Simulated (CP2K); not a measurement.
**Ga3Se: equation of state with PBEsol**

The system is Ga3Se.

```
CELL_PARAMETERS angstrom
4.43246 0.00000 0.00000
0.00000 4.43246 0.00000
0.00000 0.00000 4.43246
ATOMIC_POSITIONS crystal
Se 0.00000 0.00000 0.00000
Ga 0.50000 0.50000 0.00000
Ga 0.50000 0.00000 0.50000
Ga 0.00000 0.50000 0.50000
```

The cell comes from a database or a generator and needn't be the stable form of this composition.

```yaml
Program: CP2K 2026.2
Task: equation of state
Functional: PBEsol
Potentials_or_basis: POTENTIAL_UZH Se GTH-PBE-q6, Ga GTH-PBE-q13; TZVP-MOLOPT-PBE-GTH basis
Density_cutoff: 6123 eV
k_mesh: 6 × 6 × 6
Occupations: fermi-dirac, width 0.05 eV
Spin: no spin polarisation
SCF_solver: diagonalisation with k points
Quickstep_method: GPW
EPS_DEFAULT: 1.0E-10
EPS_SCF: 1.0E-6
MAX_SCF: 100
SCF_GUESS: ATOMIC
k_points_reduced_by_the_point_group: yes
Mesh_centred_on_Gamma: yes
CHOLESKY: OFF
EPS_EIGVAL: 1.0E-7
MIXING_METHOD: BROYDEN_MIXING
MIXING_ALPHA: 0.4
NBUFFER: 8
NGRIDS: 4
Basis_sets: Se TZVP-MOLOPT-PBE-GTH-q6, Ga TZVP-MOLOPT-PBE-GTH-q13
Potentials: Se GTH-PBE-q6 of POTENTIAL_UZH, Ga GTH-PBE-q13 of POTENTIAL_UZH
ADDED_MOS: "[14]"
REL_CUTOFF_Ry: 60 Ry
MIXING_BETA_1/bohr: 1.5 1/bohr
CUTOFF_of_the_grids: 450 Ry
```

| Property | Result |
| --- | --- |
| Equilibrium volume | 20.23 Å³/atom (rough: see the caveat) |
| Bulk modulus | 50 GPa (rough) |

Energy against volume, from the lowest point:
```
volume (Å³/atom)  energy (meV/atom)
          20.465               0.00
          20.900               2.81
          21.335               7.96
          21.771              15.13
          22.206              24.05
          22.642              34.47
          23.077              46.17
```

All runs of the series together: 4.4 min on 3 threads of Intel(R) Xeon(R) Platinum 8375C CPU @ 2.90GHz (Ice Lake), on a shared host.

Caveat: the minimum lies near or beyond the end of the volumes run; the potentials were made for another functional, which shifts forces and pressure; the basis of atomic orbitals isn't converged, which shifts pressures, moduli and gaps.
